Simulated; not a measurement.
# WNH (singlet): correlated methods under varied settings

Aim: run WNH (singlet) at one geometry under a spread of methods and options, and see what each costs and gives.

Computed with an electronic-structure code, Gaussian basis. Level: the settings change from run to run.

22 further runs of the same task are left out: 1 for a known fault of the program, 8 that didn't finish, 13 set aside as unsound or not needed. Runs told in other sessions of the task aren't counted.

## Step 1: The system

The geometry is a PBE0/def2-TZVP stationary point (not a proven minimum) of the parent state, kept for this charge and spin. No spin-orbit coupling is included. Elements past krypton take def2 core potentials.

3 atoms, charge 0, spin multiplicity 1.

Atoms are counted from 1 here; the program's logs count them from 0.

Bond lengths: W1–N2 1.692 Å, N2–H3 1.008 Å. Angles: W1–N2–H3 180.0°.

Coordinates:

```
W     0.00000    0.00000   -1.46430
N     0.00000    0.00000    0.22810
H     0.00000    0.00000    1.23620
```

## Step 2: MP2 on UHF/def2-SVP

in.yaml

```yaml
crystal:
  periodic: [false, false, false]
  atoms:
    - {symbol: W, position_ang: [0.000000, 0.000000, -1.464300]}
    - {symbol: N, position_ang: [0.000000, 0.000000, 0.228100]}
    - {symbol: H, position_ang: [0.000000, 0.000000, 1.236200]}
basis:
  gaussian: {orbitals: def2-SVP}
magnetization: {spin_polarized: true, initial_magnetization: 0}
correlation: {method: mp2, electrons: outside_noble_gas}
scf: {lower_state_search: light}
```

Launch:

```bash
$ dft run in.yaml --threads 1 --pin off --events-out ev --progress --plain --max-ram 2393MiB
```

Output:

```text
Functional definition: HF
  name "HF"
  cite "Fock, Z. Phys. 61, 126 (1930) doi:10.1007/BF01340294"
  parent pbe
  exchange = exact_x
  correlation = 0
512 factors; integrals over basis functions are off by at most 9.5e-4 eV
mean field evaluation 1: about -3295.4824 eV, gradient 2.8e1 eV
mean field evaluation 2: about -3295.4890 eV, gradient 2.8e1 eV
mean field evaluation 4: about -3298.9511 eV, gradient 2.7e0 eV
mean field evaluation 8: about -3299.0117 eV, gradient 1.2e-3 eV
mean field evaluation 16: about -3299.0299 eV, gradient 4.7e-1 eV
mean field evaluation 32: about -3299.0354 eV, gradient 9.5e-2 eV
mean field evaluation 64: about -3299.7491 eV, gradient 1.3e-4 eV
mean field evaluation 96: about -3299.7491 eV, gradient 5.3e-2 eV
mean field evaluation 128: about -3299.7491 eV, gradient 1.0e-2 eV
mean field evaluation 160: about -3299.7438 eV, gradient 1.5e-1 eV
mean field evaluation 192: about -3299.0124 eV, gradient 2.1e-3 eV
mean field evaluation 224: about -3299.7488 eV, gradient 5.3e-2 eV
mean field evaluation 256: about -3296.0410 eV, gradient 1.2e0 eV
mean field evaluation 288: about -3299.7490 eV, gradient 5.7e-2 eV
mean field -3299.74910294 eV, -121.2635428829 hartree, gradient 1.2e-6 eV, S^2 1.003409; 21 other end points of the search recorded, 0 dependent functions left out
5 core orbitals not correlated: weight in the atoms' cores, before any rotation towards them, 0.988 or more for the frozen orbitals, at most 0.006 for the correlated occupied ones
reference -3299.74910294 eV, -121.2635428829 hartree; 6, 6 occupied and 40, 40 virtual orbitals, 512 factors
second order -8.85389249 eV of doubles, -0.00000000 eV of singles
Total energy: -3308.60299543 eV, -121.5889174305 hartree
```

Run time: 4.4 s. Hardware: 1 thread of Arm Neoverse V1, shared host.

From the report: ⟨S²⟩ of the determinant 1.003 (pure singlet: 0.00). The determinant of MP2 (⟨S²⟩ 1.00) is far from a pure spin state, so its energy mixes those of several spin states; that is harmless only where they are near-degenerate.

## Step 3: CISD/def2-SVP

in.yaml

```yaml
crystal:
  periodic: [false, false, false]
  atoms:
    - {symbol: W, position_ang: [0.000000, 0.000000, -1.464300]}
    - {symbol: N, position_ang: [0.000000, 0.000000, 0.228100]}
    - {symbol: H, position_ang: [0.000000, 0.000000, 1.236200]}
basis:
  gaussian: {orbitals: def2-SVP}
correlation: {active_space: {ras: {orbitals: [6, 0, 40], electrons: 12, max_holes: 2, max_particles: 2}, fixed_orbitals: true}}
scf: {lower_state_search: off}
```

The command is unchanged.

Output:

```text
Functional definition: HF
  name "HF"
  cite "Fock, Z. Phys. 61, 126 (1930) doi:10.1007/BF01340294"
  parent pbe
  exchange = exact_x
  correlation = 0
these checks for a lower state are left out or cut short: stability, starts, cluster_reference, orbital_swaps, neighbouring_geometries, increment
512 factors; integrals over basis functions are off by at most 9.5e-4 eV
mean field evaluation 1: about -3295.4824 eV, gradient 4.0e1 eV
mean field evaluation 2: about -3295.4890 eV, gradient 4.0e1 eV
mean field evaluation 4: about -3298.9511 eV, gradient 3.8e0 eV
mean field evaluation 8: about -3299.0117 eV, gradient 1.2e-3 eV
mean field -3299.01171702 eV, -121.2364444499 hartree, gradient 2.5e-6 eV, S^2 0.000000; 0 other end points of the search recorded, 0 dependent functions left out
reference -3299.01171702 eV, -121.2364444499 hartree; 11, 11 occupied and 40, 40 virtual orbitals, 512 factors
state -3307.03202093 eV, -121.5311851824 hartree
Total energy: -3307.03202093 eV, -121.5311851824 hartree
Checks for a lower state left out: stability, starts, cluster_reference, orbital_swaps, neighbouring_geometries, increment
```

It took 1.6 s on 1 thread of Arm Neoverse V1, shared host.

From the report: 22,411 determinants.

## Step 4: MP2 on RHF/def2-SVP

in.yaml

```yaml
crystal:
  periodic: [false, false, false]
  atoms:
    - {symbol: W, position_ang: [0.000000, 0.000000, -1.464300]}
    - {symbol: N, position_ang: [0.000000, 0.000000, 0.228100]}
    - {symbol: H, position_ang: [0.000000, 0.000000, 1.236200]}
basis:
  gaussian: {orbitals: def2-SVP}
magnetization: {spin_polarized: false}
correlation: {method: mp2, electrons: outside_noble_gas}
accuracy: high
```

Launched as before.

Output:

```text
Functional definition: HF
  name "HF"
  cite "Fock, Z. Phys. 61, 126 (1930) doi:10.1007/BF01340294"
  parent pbe
  exchange = exact_x
  correlation = 0
1030 factors; integrals over basis functions are off by at most 3.1e-9 eV
mean field evaluation 1: about -3295.4826 eV, gradient 4.0e1 eV
mean field evaluation 2: about -3295.4886 eV, gradient 4.0e1 eV
mean field evaluation 4: about -3298.9511 eV, gradient 3.8e0 eV
mean field evaluation 8: about -3299.0118 eV, gradient 1.2e-3 eV
mean field evaluation 16: about -3289.3378 eV, gradient 2.5e0 eV
mean field evaluation 32: about -3295.0980 eV, gradient 1.5e-4 eV
mean field evaluation 64: about -3299.0002 eV, gradient 7.0e-1 eV
mean field evaluation 96: about -3298.9449 eV, gradient 3.8e0 eV
mean field -3299.01180912 eV, -121.2364478348 hartree, gradient 2.5e-8 eV, S^2 0.000000; 4 other end points of the search recorded, 0 dependent functions left out; unrestricted orbitals would lower it
5 core orbitals not correlated: weight in the atoms' cores, before any rotation towards them, 0.988 or more for the frozen orbitals, at most 0.006 for the correlated occupied ones
reference -3299.01180912 eV, -121.2364478348 hartree; 6, 6 occupied and 40, 40 virtual orbitals, 1030 factors
second order -9.03659561 eV of doubles, -0.00000000 eV of singles
Total energy: -3308.04840474 eV, -121.5685365984 hartree
```

Wall time 1.6 s (1 thread of Arm Neoverse V1, shared host).

## Step 5: MP2 on UHF/def2-SVP

Edit in.yaml of step 4 so:

```diff
@@ -8,4 +8,4 @@
   gaussian: {orbitals: def2-SVP}
-magnetization: {spin_polarized: false}
-correlation: {method: mp2, electrons: outside_noble_gas}
-accuracy: high
+magnetization: {spin_polarized: true, initial_magnetization: 0}
+correlation: {method: mp2, electrons: valence}
+output: {forces: true}
```

The command is unchanged.

Output:

```text
Functional definition: HF
  name "HF"
  cite "Fock, Z. Phys. 61, 126 (1930) doi:10.1007/BF01340294"
  parent pbe
  exchange = exact_x
  correlation = 0
512 factors; integrals over basis functions are off by at most 9.5e-4 eV
mean field evaluation 1: about -3295.4824 eV, gradient 2.8e1 eV
mean field evaluation 2: about -3295.4890 eV, gradient 2.8e1 eV
mean field evaluation 4: about -3298.9511 eV, gradient 2.7e0 eV
mean field evaluation 8: about -3299.0117 eV, gradient 1.2e-3 eV
mean field evaluation 16: about -3299.0299 eV, gradient 4.7e-1 eV
mean field evaluation 32: about -3299.0354 eV, gradient 9.5e-2 eV
mean field evaluation 64: about -3299.7491 eV, gradient 1.3e-4 eV
mean field evaluation 96: about -3299.7491 eV, gradient 5.3e-2 eV
mean field evaluation 128: about -3299.7491 eV, gradient 1.0e-2 eV
mean field evaluation 160: about -3299.7438 eV, gradient 1.5e-1 eV
mean field evaluation 192: about -3299.0124 eV, gradient 2.1e-3 eV
mean field evaluation 224: about -3299.7488 eV, gradient 5.3e-2 eV
mean field evaluation 256: about -3296.0410 eV, gradient 1.2e0 eV
mean field evaluation 288: about -3299.7490 eV, gradient 5.7e-2 eV
mean field -3299.74910294 eV, -121.2635428829 hartree, gradient 1.2e-6 eV, S^2 1.003409; 21 other end points of the search recorded, 0 dependent functions left out
1 core orbitals not correlated: weight in the atoms' cores, before any rotation towards them, 1.000 or more for the frozen orbitals, at most 0.000 for the correlated occupied ones
reference -3299.74910294 eV, -121.2635428829 hartree; 10, 10 occupied and 40, 40 virtual orbitals, 512 factors
second order -12.47517237 eV of doubles, -0.00000000 eV of singles
the calculation of the forces begins
Total energy: -3312.22427532 eV, -121.7219970116 hartree
Atom 0 at     0.000000     0.000000    -1.464300 Å, force     0.000000    -0.000000    -0.745163 eV/Å
Atom 1 at     0.000000     0.000000     0.228100 Å, force    -0.000000     0.000000     0.220020 eV/Å
Atom 2 at     0.000000     0.000000     1.236200 Å, force     0.000000     0.000000     0.525143 eV/Å
Dipole moment:    -0.000000    -0.000000     0.135556 e Å
```

Run time: 5 s. Hardware: 1 thread of Arm Neoverse V1, shared host.

From the report: ⟨S²⟩ of the determinant 1.003 (pure singlet: 0.00). The determinant of MP2 (⟨S²⟩ 1.00) is far from a pure spin state, so its energy mixes those of several spin states; that is harmless only where they are near-degenerate.

## Step 6: MP2 on RHF/def2-SVP

Edit in.yaml of step 5 so:

```diff
@@ -8,4 +8,3 @@
   gaussian: {orbitals: def2-SVP}
-magnetization: {spin_polarized: true, initial_magnetization: 0}
-correlation: {method: mp2, electrons: valence}
-output: {forces: true}
+magnetization: {spin_polarized: false}
+correlation: {method: mp2, electrons: all}
```

Launched as before.

Output:

```text
Functional definition: HF
  name "HF"
  cite "Fock, Z. Phys. 61, 126 (1930) doi:10.1007/BF01340294"
  parent pbe
  exchange = exact_x
  correlation = 0
512 factors; integrals over basis functions are off by at most 9.5e-4 eV
mean field evaluation 1: about -3295.4824 eV, gradient 4.0e1 eV
mean field evaluation 2: about -3295.4890 eV, gradient 4.0e1 eV
mean field evaluation 4: about -3298.9511 eV, gradient 3.8e0 eV
mean field evaluation 8: about -3299.0117 eV, gradient 1.2e-3 eV
mean field evaluation 16: about -3289.3732 eV, gradient 1.1e-1 eV
mean field evaluation 32: about -3289.1618 eV, gradient 3.1e1 eV
mean field evaluation 64: about -3292.5507 eV, gradient 8.1e0 eV
mean field -3299.01171702 eV, -121.2364444499 hartree, gradient 2.5e-6 eV, S^2 0.000000; 4 other end points of the search recorded, 0 dependent functions left out; unrestricted orbitals would lower it
mean field evaluation 96: about -3299.5797 eV, gradient 3.2e0 eV
reference -3299.01171702 eV, -121.2364444499 hartree; 11, 11 occupied and 40, 40 virtual orbitals, 512 factors
second order -12.81819448 eV of doubles, -0.00000000 eV of singles
Total energy: -3311.82991149 eV, -121.7075044085 hartree
```

Run time: 0.96 s. Hardware: 1 thread of Arm Neoverse V1, shared host.

## Step 7: BCCD on RHF/def2-SVP

Edit in.yaml of step 6 so:

```diff
@@ -9,2 +9,3 @@
 magnetization: {spin_polarized: false}
-correlation: {method: mp2, electrons: all}
+correlation: {method: bccd, electrons: outside_noble_gas}
+scf: {lower_state_search: off}
```

Same command.

Output:

```text
Functional definition: HF
  name "HF"
  cite "Fock, Z. Phys. 61, 126 (1930) doi:10.1007/BF01340294"
  parent pbe
  exchange = exact_x
  correlation = 0
these checks for a lower state are left out or cut short: stability, starts, cluster_reference, orbital_swaps, neighbouring_geometries, increment
512 factors; integrals over basis functions are off by at most 9.5e-4 eV
mean field evaluation 1: about -3295.4824 eV, gradient 4.0e1 eV
mean field evaluation 2: about -3295.4890 eV, gradient 4.0e1 eV
mean field evaluation 4: about -3298.9511 eV, gradient 3.8e0 eV
mean field evaluation 8: about -3299.0117 eV, gradient 1.2e-3 eV
mean field -3299.01171702 eV, -121.2364444499 hartree, gradient 2.5e-6 eV, S^2 0.000000; 0 other end points of the search recorded, 0 dependent functions left out
5 core orbitals not correlated: weight in the atoms' cores, before any rotation towards them, 0.988 or more for the frozen orbitals, at most 0.006 for the correlated occupied ones
reference -3299.01171702 eV, -121.2364444499 hartree; 6, 6 occupied and 40, 40 virtual orbitals, 512 factors
second order -9.03655829 eV of doubles, -0.00000000 eV of singles
cycle   1  -8.05235384 eV  change    9.8e-1 eV  update   1.8e-1
cycle   2  -8.69654259 eV  change   -6.4e-1 eV  update   1.3e-1
cycle   3  -8.88368486 eV  change   -1.9e-1 eV  update   4.0e-2
cycle   4  -8.86642645 eV  change    1.7e-2 eV  update   1.9e-2
cycle   5  -8.86910039 eV  change   -2.7e-3 eV  update   6.1e-3
cycle   6  -8.87431507 eV  change   -5.2e-3 eV  update   3.0e-3
cycle   7  -8.87451823 eV  change   -2.0e-4 eV  update   2.0e-3
cycle   8  -8.87482272 eV  change   -3.0e-4 eV  update   1.6e-3
cycle   9  -8.87599798 eV  change   -1.2e-3 eV  update   1.3e-3
cycle  10  -8.87584962 eV  change    1.5e-4 eV  update   9.9e-4
cycle  11  -8.87627529 eV  change   -4.3e-4 eV  update   5.6e-4
cycle  12  -8.87656331 eV  change   -2.9e-4 eV  update   2.5e-4
cycle  13  -8.87638272 eV  change    1.8e-4 eV  update   1.1e-4
cycle  14  -8.87640414 eV  change   -2.1e-5 eV  update   4.9e-5
cycle  15  -8.87646224 eV  change   -5.8e-5 eV  update   2.1e-5
cycle  16  -8.87643898 eV  change    2.3e-5 eV  update   9.3e-6
cycle  17  -8.87645655 eV  change   -1.8e-5 eV  update   4.4e-6
cycle  18  -8.87645445 eV  change    2.1e-6 eV  update   2.0e-6
Total energy: -3307.88817147 eV, -121.5626481343 hartree
Checks for a lower state left out: stability, starts, cluster_reference, orbital_swaps, neighbouring_geometries, increment
```

Run time: 0.84 s. Hardware: 1 thread of Arm Neoverse V1, shared host.

From the report: correlation -8.8765 eV; largest double amplitude 0.10.

(Continued in part 2 of 2.)
